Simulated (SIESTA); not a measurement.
The system is Si2Ru.

```
Ru Si
1.0
     0.00000    2.84129    2.84129
     2.84129    0.00000    2.84129
     2.84129    2.84129    0.00000
Ru Si
1 2
Direct
  0.00000 0.00000 0.00000
  0.75000 0.75000 0.75000
  0.25000 0.25000 0.25000
```

The cell comes from a database or a generator and needn't be the stable form of this composition.

* Program: SIESTA 5.4.2
* Task: single point
* Functional: PBE
* Potentials or basis: PseudoDojo 0.4 standard (PBE files)
* Basis: DZP (energy shift 0.003 Ry; two zetas on semicore shells)
* Grid cutoff: 800 Ry
* Energy shift: 0.003 Ry
* k mesh: 8 × 8 × 8
* Occupations: fermi-dirac, width 0.05 eV
* Spin: no spin polarisation

On this cell: pressure 1.5 GPa; largest force zero by symmetry; band gap on the k mesh none (metal or under the smearing width).

The same run follows on a disturbed copy (atoms moved at random, drawn with an rms of 0.05 Å):

```
CELL_PARAMETERS angstrom
0.00000 2.84129 2.84129
2.84129 0.00000 2.84129
2.84129 2.84129 0.00000
ATOMIC_POSITIONS crystal
Ru 0.00667 0.98459 0.00302
Si 0.74663 0.75500 0.74877
Si 0.26068 0.23963 0.26174
```

Question: What changes?

Answer: The energy (extrapolated to zero smearing) moves by +7.7 meV/atom; pressure 1.9 GPa; largest force 0.412 eV/Å; band gap on the k mesh none (metal or under the smearing width).

Forces on the atoms (eV/Å):
```
Ru   0.366 -0.014  0.187
Si  -0.212  0.309 -0.109
Si  -0.155 -0.296 -0.078
```

Stress tensor (GPa, compression positive):
```
 1.96  0.13 -3.00
 0.13  1.88  0.27
-3.00  0.27  2.00
```

Caveats: the basis of atomic orbitals isn't converged, which shifts pressures, moduli and gaps.

Of two timed runs behind this (PBE single point; inputs of 3 atoms), the shorter needed 93 s of wall time and the longer 98 s, on one thread of Arm Neoverse V2. Launch command of the longer: `siesta Si2Ru.fdf > Si2Ru.out 2>&1`. The hosts were shared with other jobs.
